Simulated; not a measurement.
**WSe2: Fermi surface or band edges**

Is WSe2 a metal, and what do its states look like over the zone? Levels and slopes are computed on a dense mesh; the geometry is as given.

Program: an electronic-structure code. Level of theory: DFT PBE, scalar-relativistic, plane waves, PAW; levels and slopes on a dense k mesh at the converged density. These are calculated values, not measurements.

### 1 The starting structure

Symmetry: P6_3/mmc, No. 194, hexagonal system. Conventional cell: a = 3.290 Å, b = 3.290 Å, c = 12.970 Å, α = 90.00°, β = 90.00°, γ = 120.00°. W (site symmetry -6m2) has 6 Se at 2.53 Å as nearest neighbours. Se (site symmetry 3m) is surrounded by 3 W at 2.53 Å.

Structure file:

```xyz
6
Lattice="3.2900 0.0000 0.0000 -1.6450 2.8492 0.0000 0.0000 0.0000 12.9700" Properties=species:S:1:pos:R:3 pbc="T T T"
W     0.0000    1.8995    3.2425
W     1.6450    0.9497    9.7275
Se    0.0000    1.8995    8.0544
Se    1.6450    0.9497    1.5694
Se    0.0000    1.8995   11.4006
Se    1.6450    0.9497    4.9156
```

The structure comes from the Crystallography Open Database and is not relaxed.

### 2 The run

input.yaml

```yaml
crystal:
  lattice:
    - [3.29, 0.0, 0.0]
    - [-1.645, 2.84922358, 0.0]
    - [0.0, 0.0, 12.97]
  atoms:
    - { symbol: W, position: [0.33333333, 0.66666667, 0.25] }
    - { symbol: W, position: [0.66666667, 0.33333333, 0.75] }
    - { symbol: Se, position: [0.33333333, 0.66666667, 0.621] }
    - { symbol: Se, position: [0.66666667, 0.33333333, 0.121] }
    - { symbol: Se, position: [0.33333333, 0.66666667, 0.879] }
    - { symbol: Se, position: [0.66666667, 0.33333333, 0.379] }
basis:
  ecutwfc: 420
kpoints:
  mp_grid: { grid: [18, 18, 4] }
hamiltonian:
  xc: pbe
scf:
  occupations: { method: gaussian, width: 0.05 }
output:
  forces: true
  eigenvalues: true
  eigenstates:
    nscf_kmesh: { grid: [42, 42, 10] }
    top_band: c6
    de_dk: true
    localisation: true
  stress: true
checkpoint:
  write: ck
  compress: false
  write_wavefunctions: false
  write_every: 100000
```

Run with:

```console
> dft run input.yaml --threads 2 --pin off --max-ram 5120MiB --backend cpu --events-out ev --progress --plain --runs-dir out
```

**Question.** What will these runs give? Wanted: gap; valence top; conduction bottom.

The runs gave:

```
         quantity                                                                           value
              gap                                                               0.95 eV, indirect
      valence top                       one maximum at Γ, principal masses 0.76, 0.76 and 1.17 mₑ
conduction bottom  six equivalent minima on the K–Γ line, principal masses 0.43, 0.46 and 0.54 mₑ
```

The gap is indirect, 0.95 eV at this level of theory, which underestimates gaps. Against the measured gap of WSe2, 1.3 eV (indirect; “Time-resolved XUV ARPES with tunable 24–33 eV laser pulses at 30 meV resolution”, 2019, pmc:6684652), the calculated 0.95 eV is off by -0.35 eV. Spin-orbit coupling is missing too. Spin-orbit coupling is left out; with W it can split, shift or remove band edges.

**Sources of the measured values.**

“Time-resolved XUV ARPES with tunable 24–33 eV laser pulses at 30 meV resolution”, 2019, pmc:6684652 reports, for a bulk crystal of WSe2: band gap 1.3 eV (indirect).

Cost: the run behind this (6 atoms in its input) took 1.9 min of wall time on 2 threads of Intel Xeon 6975P-C (Granite Rapids), with a peak memory of 2.7 GiB. The host was shared with other jobs. The program was a development build.
